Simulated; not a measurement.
# C₂H₈B₂: single points with varied inputs

How do the results and run time of C₂H₈B₂ respond when the settings are drawn wide?

Computed with an electronic-structure code, Gaussian basis. Level: the settings change from run to run.

## Step 1: The molecule

The geometry comes from an earlier relaxation with PBE0-D4 in a triple-zeta def2 set; it is a stationary point, not always the lowest conformer.

SMILES `BC(B)C`, 12 atoms, charge 0, spin multiplicity 1.

Atoms are counted from 1 here; the program's logs count them from 0.

Bond lengths: B1–C2 1.549 Å, B1–H5 1.199 Å, B1–H6 1.197 Å, C2–B3 1.549 Å, C2–C4 1.523 Å, C2–H7 1.113 Å, B3–H8 1.197 Å, B3–H9 1.199 Å, C4–H10 1.093 Å, C4–H11 1.093 Å, C4–H12 1.092 Å. Angles: C2–B1–H5 120.5°, C2–B1–H6 120.3°, H5–B1–H6 119.1°, B1–C2–B3 106.4°, B1–C2–C4 117.9°, B1–C2–H7 98.9°, B3–C2–C4 117.9°, B3–C2–H7 98.9°, C4–C2–H7 113.6°, C2–B3–H8 120.3°, C2–B3–H9 120.5°, H8–B3–H9 119.1°, C2–C4–H10 112.0°, C2–C4–H11 112.0°, C2–C4–H12 110.2°, H10–C4–H11 107.8°, H10–C4–H12 107.3°, H11–C4–H12 107.3°.

## Step 2: r2SCANh/6-31G

Options: density fitting with def2-universal-jkfit, finite nuclei.

Contents of in.yaml:

```yaml
crystal:
  periodic: [false, false, false]
  atoms:
    - {symbol: B, position_ang: [-1.092199, 1.029959, -0.223819]}
    - {symbol: C, position_ang: [0.185918, 0.218970, 0.105212]}
    - {symbol: B, position_ang: [-0.098194, -0.526587, 1.432972]}
    - {symbol: C, position_ang: [0.844965, -0.561839, -1.023755]}
    - {symbol: H, position_ang: [-1.654381, 0.882482, -1.272497]}
    - {symbol: H, position_ang: [-1.532879, 1.811486, 0.567939]}
    - {symbol: H, position_ang: [0.817166, 1.045231, 0.502558]}
    - {symbol: H, position_ang: [-0.427965, 0.081653, 2.409274]}
    - {symbol: H, position_ang: [0.006734, -1.719256, 1.496688]}
    - {symbol: H, position_ang: [1.069751, 0.073251, -1.883964]}
    - {symbol: H, position_ang: [1.777196, -1.034265, -0.705032]}
    - {symbol: H, position_ang: [0.180889, -1.356283, -1.371576]}
basis:
  gaussian: {orbitals: 6-31G, fitting: {mean_field: def2-universal-jkfit}, nuclear_model: gaussian}
hamiltonian: {xc: {name: r2SCANh}}
output: {forces: true}
```

Launch:

```
dft run in.yaml --threads 2 --pin off --events-out ev --progress --plain --max-ram 4352MiB
```

What it wrote (excerpt; [...] marks lines left out):

```text
Functional definition: r2SCANh
  name "r2SCANh"
  cite "Bursch, Neugebauer, Ehlert & Grimme, J. Chem. Phys. 156, 134105 (2022) doi:10.1063/5.0086040"
  cite "Furness, Kaplan, Ning, Perdew & Sun, J. Phys. Chem. Lett. 11, 8208 (2020) doi:10.1021/acs.jpclett.0c02405"
  cite "Furness, Kaplan, Ning, Perdew & Sun, J. Phys. Chem. Lett. 11, 9248 (2020) doi:10.1021/acs.jpclett.0c03077"
  parent r2scan
[...]
444 factors; integrals over basis functions are off by at most 4.7e-2 eV
[...]
mean field -3552.32919949 eV, -130.5456902262 hartree, gradient 2.8e-6 eV, S^2 0.000000; 0 other end points of the search recorded, 0 dependent functions left out
[...]
reference -3552.32920612 eV, -130.5456904698 hartree; 15, 15 occupied and 37, 37 virtual orbitals, 444 factors
Total energy: -3552.32920612 eV, -130.5456904698 hartree
Atom 0 at    -1.092199     1.029959    -0.223819 Å, force    -0.258672     0.099971    -0.138411 eV/Å
Atom 1 at     0.185918     0.218970     0.105212 Å, force     0.046434     0.148001     0.111396 eV/Å
Atom 2 at    -0.098194    -0.526587     1.432972 Å, force    -0.051322    -0.224418     0.207220 eV/Å
Atom 3 at     0.844965    -0.561839    -1.023755 Å, force     0.083704    -0.110647    -0.154408 eV/Å
Atom 4 at    -1.654381     0.882482    -1.272497 Å, force    -0.003760     0.005323     0.013462 eV/Å
Atom 5 at    -1.532879     1.811486     0.567939 Å, force    -0.012123     0.010875    -0.007776 eV/Å
Atom 6 at     0.817166     1.045231     0.502558 Å, force     0.175771     0.102288    -0.009151 eV/Å
Atom 7 at    -0.427965     0.081653     2.409274 Å, force     0.001423    -0.010378     0.014757 eV/Å
Atom 8 at     0.006734    -1.719256     1.496688 Å, force    -0.007064     0.010580     0.007909 eV/Å
Atom 9 at     1.069751     0.073251    -1.883964 Å, force     0.016901     0.054715    -0.058427 eV/Å
Atom 10 at     1.777196    -1.034265    -0.705032 Å, force     0.070252    -0.028765     0.030558 eV/Å
Atom 11 at     0.180889    -1.356283    -1.371576 Å, force    -0.061543    -0.057546    -0.017130 eV/Å
Dipole moment:     0.157335     0.037681    -0.059055 e Å
```

It took 1.9 s on 2 threads of Arm Neoverse V1, shared host; peak memory 0.41 GiB.

Largest force 0.310 eV/Å, dipole 0.83 D.

## Step 3: wB97M-V/def2-mTZVP

Set apart from the defaults: charge +1, multiplicity 2.

in.yaml: that of step 2 with these lines changed.

```diff
@@ -16,4 +16,5 @@
 basis:
-  gaussian: {orbitals: 6-31G, fitting: {mean_field: def2-universal-jkfit}, nuclear_model: gaussian}
-hamiltonian: {xc: {name: r2SCANh}}
-output: {forces: true}
+  gaussian: {orbitals: def2-mTZVP}
+total_charge: 1
+magnetization: {spin_polarized: true, initial_magnetization: 1}
+hamiltonian: {xc: {name: wB97M-V}}
```

Same command.

What it wrote (excerpt; [...] marks lines left out):

```text
Functional definition: wB97M-V
  name "wB97M-V"
  cite "Mardirossian & Head-Gordon, J. Chem. Phys. 144, 214110 (2016) doi:10.1063/1.4952647"
  cite "Becke, J. Chem. Phys. 107, 8554 (1997) doi:10.1063/1.475007"
  cite "Vydrov & Van Voorhis, J. Chem. Phys. 133, 244103 (2010) doi:10.1063/1.3521275"
  # Of w^i u^j: cxij and so on, Table III.
[...]
  gx(w, u) = 1 - cx + cx01*u + cx10*w
  gss(w, u) = css00 + css04*u^4 + css10*w + css20*w^2 + css43*w^4*u^3
  gos(w, u) = cos00 + cos10*w + (cos20 + cos21*u)*w^2 + (cos60 + cos61*u)*w^6
[...]
      + integral(e_c_pw_mod_opposite_spin*gos(b97_w_opposite, b97_u_opposite)) + vv10(b, c)
1068 factors; their error is unknown
300 factors; integrals over basis functions are off by at most 7.4e-6 eV
[...]
mean field -3543.37926753 eV, -130.2167862929 hartree, gradient 8.3e-6 eV, S^2 0.753538; 6 other end points of the search recorded, 0 dependent functions left out
reference -3543.37932250 eV, -130.2167883130 hartree; 15, 14 occupied and 85, 86 virtual orbitals, 1068 factors
Total energy: -3543.37932250 eV, -130.2167883130 hartree
```

It took 31 s on 2 threads of Arm Neoverse V1, shared host; peak memory 0.48 GiB.

⟨S²⟩ 0.754.

## Step 4: CCSD(T)/def2-SVPD

This run has atoms shaken by 0.08 Å, density fitting with def2-universal-jkfit, correlated electrons set to outside_noble_gas.

Contents of in.yaml:

```yaml
crystal:
  periodic: [false, false, false]
  atoms:
    - {symbol: B, position_ang: [-1.081631, 1.048686, -0.305966]}
    - {symbol: C, position_ang: [0.129827, 0.133892, 0.043812]}
    - {symbol: B, position_ang: [-0.165589, -0.460783, 1.412956]}
    - {symbol: C, position_ang: [0.920939, -0.510080, -0.988166]}
    - {symbol: H, position_ang: [-1.710359, 0.901913, -1.365828]}
    - {symbol: H, position_ang: [-1.525304, 1.735764, 0.478168]}
    - {symbol: H, position_ang: [0.849134, 1.033120, 0.516714]}
    - {symbol: H, position_ang: [-0.325680, 0.010329, 2.441902]}
    - {symbol: H, position_ang: [-0.070037, -1.734614, 1.470594]}
    - {symbol: H, position_ang: [1.215970, 0.061279, -1.907323]}
    - {symbol: H, position_ang: [1.801498, -1.154912, -0.688043]}
    - {symbol: H, position_ang: [0.197588, -1.344075, -1.446445]}
basis:
  gaussian: {orbitals: def2-SVPD, fitting: {mean_field: def2-universal-jkfit}}
hamiltonian: {xc: {name: HF}}
correlation: {method: ccsd_t, electrons: outside_noble_gas}
```

Same command.

What it wrote (excerpt; [...] marks lines left out):

```text
Functional definition: HF
  name "HF"
  cite "Fock, Z. Phys. 61, 126 (1930) doi:10.1007/BF01340294"
  parent pbe
[...]
444 factors; integrals over basis functions are off by at most 3.1e-1 eV
[...]
mean field -3526.35123358 eV, -129.5910175875 hartree, gradient 1.9e-6 eV, S^2 0.000000; 0 other end points of the search recorded, 0 dependent functions left out
4 core orbitals not correlated: weight in the atoms' cores, before any rotation towards them, 1.000 or more for the frozen orbitals, at most 0.000 for the correlated occupied ones
reference -3526.35123358 eV, -129.5910175875 hartree; 11, 11 occupied and 129, 129 virtual orbitals, 444 factors
second order -13.09945186 eV of doubles, -0.00000000 eV of singles
cycle   1  -14.21619381 eV  change    -1.1e0 eV  update   8.6e-2
[...]
cycle   9  -14.72897310 eV  change    1.3e-5 eV  update   2.1e-5
perturbative correction -0.48440256 eV, -0.0178014657 hartree
Total energy: -3541.56460924 eV, -130.1500988308 hartree
```

Run time: 17 s. Hardware: 2 threads of Arm Neoverse V1, shared host; peak memory 0.8 GiB.

T1 0.012.

## Step 5: BHLYP/def2-mTZVPP

Set apart from the defaults: unrestricted orbitals.

Contents of in.yaml:

```yaml
crystal:
  periodic: [false, false, false]
  atoms:
    - {symbol: B, position_ang: [-1.092199, 1.029959, -0.223819]}
    - {symbol: C, position_ang: [0.185918, 0.218970, 0.105212]}
    - {symbol: B, position_ang: [-0.098194, -0.526587, 1.432972]}
    - {symbol: C, position_ang: [0.844965, -0.561839, -1.023755]}
    - {symbol: H, position_ang: [-1.654381, 0.882482, -1.272497]}
    - {symbol: H, position_ang: [-1.532879, 1.811486, 0.567939]}
    - {symbol: H, position_ang: [0.817166, 1.045231, 0.502558]}
    - {symbol: H, position_ang: [-0.427965, 0.081653, 2.409274]}
    - {symbol: H, position_ang: [0.006734, -1.719256, 1.496688]}
    - {symbol: H, position_ang: [1.069751, 0.073251, -1.883964]}
    - {symbol: H, position_ang: [1.777196, -1.034265, -0.705032]}
    - {symbol: H, position_ang: [0.180889, -1.356283, -1.371576]}
basis:
  gaussian: {orbitals: def2-mTZVPP}
magnetization: {spin_polarized: true, initial_magnetization: 0}
hamiltonian: {xc: {name: BHLYP}}
```

The command is unchanged.

What it wrote:

```text
Functional definition: BHLYP
  name "BHLYP"
  cite "Becke, J. Chem. Phys. 98, 1372 (1993) doi:10.1063/1.464304"
  cite "Becke, Phys. Rev. A 38, 3098 (1988) doi:10.1103/PhysRevA.38.3098"
  cite "Lee, Yang & Parr, Phys. Rev. B 37, 785 (1988) doi:10.1103/PhysRevB.37.785"
  parameter a = 0.5
  exchange = (1 - a)*b88_x + a*exact_x
  correlation = lyp_c
1342 factors; their error is unknown
mean field evaluation 1: about -3550.0318 eV, gradient 3.2e1 eV
mean field evaluation 2: about -3550.9270 eV, gradient 2.8e1 eV
mean field evaluation 4: about -3554.9460 eV, gradient 6.4e-1 eV
mean field evaluation 8: about -3554.9446 eV, gradient 1.6e-1 eV
mean field -3554.94466387 eV, -130.6418067692 hartree, gradient 3.4e-5 eV, S^2 0.000000; 0 other end points of the search recorded, 0 dependent functions left out
reference -3554.94486140 eV, -130.6418140281 hartree; 15, 15 occupied and 101, 101 virtual orbitals, 1342 factors
Total energy: -3554.94486140 eV, -130.6418140281 hartree
```

It took 3.3 s on 2 threads of Arm Neoverse V1, shared host; peak memory 0.41 GiB.

⟨S²⟩ 0.000.

## Step 6: RPA/x2c-TZVPPall

Options: coordinates scaled by 1.12, relativity set to scalar, correlated electrons set to all.

Contents of in.yaml:

```yaml
crystal:
  periodic: [false, false, false]
  atoms:
    - {symbol: B, position_ang: [-1.223263, 1.153554, -0.250677]}
    - {symbol: C, position_ang: [0.208228, 0.245246, 0.117838]}
    - {symbol: B, position_ang: [-0.109978, -0.589778, 1.604929]}
    - {symbol: C, position_ang: [0.946361, -0.629260, -1.146606]}
    - {symbol: H, position_ang: [-1.852906, 0.988380, -1.425196]}
    - {symbol: H, position_ang: [-1.716825, 2.028865, 0.636091]}
    - {symbol: H, position_ang: [0.915226, 1.170659, 0.562865]}
    - {symbol: H, position_ang: [-0.479321, 0.091451, 2.698386]}
    - {symbol: H, position_ang: [0.007542, -1.925567, 1.676291]}
    - {symbol: H, position_ang: [1.198122, 0.082041, -2.110039]}
    - {symbol: H, position_ang: [1.990459, -1.158377, -0.789636]}
    - {symbol: H, position_ang: [0.202595, -1.519037, -1.536165]}
basis:
  gaussian: {orbitals: x2c-TZVPPall}
hamiltonian: {xc: {name: HF}, pseudopotentials: {relativity: scalar}}
correlation: {method: rpa, electrons: all}
```

Same command.

What it wrote:

```text
Functional definition: HF
  name "HF"
  cite "Fock, Z. Phys. 61, 126 (1930) doi:10.1007/BF01340294"
  parent pbe
  exchange = exact_x
  correlation = 0
1379 factors; integrals over basis functions are off by at most 1.1e-3 eV
mean field evaluation 1: about -3526.5854 eV, gradient 2.6e1 eV
mean field evaluation 2: about -3526.5831 eV, gradient 2.6e1 eV
mean field evaluation 4: about -3529.2682 eV, gradient 4.1e0 eV
mean field evaluation 8: about -3529.3359 eV, gradient 1.8e-1 eV
mean field -3529.33613732 eV, -129.7007107765 hartree, gradient 5.1e-6 eV, S^2 0.000000; 0 other end points of the search recorded, 0 dependent functions left out
reference -3529.33613732 eV, -129.7007107765 hartree; 15, 15 occupied and 221, 221 virtual orbitals, 1379 factors
Total energy: -3552.19565328 eV, -130.5407824933 hartree
Relativity: scalar
```

Run time: 6.5 s. Hardware: 2 threads of Arm Neoverse V1, shared host; peak memory 0.49 GiB.

[end of part 1 of 2]
